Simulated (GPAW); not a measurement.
TeAs2:

```
CELL_PARAMETERS angstrom
-3.55645 3.55645 2.94052
3.55645 -3.55645 2.94052
3.55645 3.55645 -2.94052
ATOMIC_POSITIONS crystal
Te 0.00000 0.00000 0.00000
Te 0.75000 0.25000 0.50000
As 0.87500 0.62500 0.25000
As 0.37500 0.62500 0.75000
As 0.37500 0.12500 0.75000
As 0.37500 0.62500 0.25000
```

The cell comes from a database or a generator and needn't be the stable form of this composition.

```yaml
Program: GPAW 26.7.0
Task: relaxation of cell and atoms
Functional: PBEsol
Dispersion: D3(BJ)
Potentials_or_basis: PAW data sets generated in the run's folder for this functional
Cutoff: 600 eV
Basis: pw
k_mesh: 4 × 4 × 4
Occupations: fermi-dirac, width 0.05 eV
Spin: no spin polarisation
```

At the start: pressure -7.3 GPa; volume 24.80 Å³/atom.

Task: How do energy, volume and symmetry change on relaxing?

Result: Over 8 steps the energy falls by 73.5 meV/atom and the volume is 21.87 Å³/atom (-11.8 %); space group I4_1/amd (No. 141, to 0.05 Å).

The path:
```
step  energy change (eV)  largest force (eV/Å)  pressure (GPa)  volume (Å³)
   1              0.0000                0.0000           -7.29       148.77
   2             -0.0537                0.0000           -6.90       147.58
   3             -0.4003                0.0000           -1.32       134.95
   4             -0.4101                0.0000            0.08       132.57
   5             -0.4117                0.0000           -0.01       132.68
   6             -0.4340                0.0000           -0.96       133.19
   7             -0.4387                0.0000           -0.60       132.33
   8             -0.4410                0.0000            0.03       131.19
```

Final structure:
```
Te As
1.0
    -3.37930    3.37930    2.87209
     3.37930   -3.37930    2.87209
     3.37930    3.37930   -2.87209
Te As
2 4
Direct
  0.00000 0.00000 0.00000
  0.75000 0.25000 0.50000
  0.87500 0.62500 0.25000
  0.37500 0.62500 0.75000
  0.37500 0.12500 0.75000
  0.37500 0.62500 0.25000
```

Caveat: the real-space grid changes only in steps as the cell moves; pairwise dispersion overbinds metals, which lowers pressure and volume.

Cost: the PBEsol+D3(BJ) cell relaxation behind this (6 atoms in its input) needed 3 min on one thread of Intel Xeon Platinum 8488C (Sapphire Rapids). The host was shared with other jobs, which can slow a run.
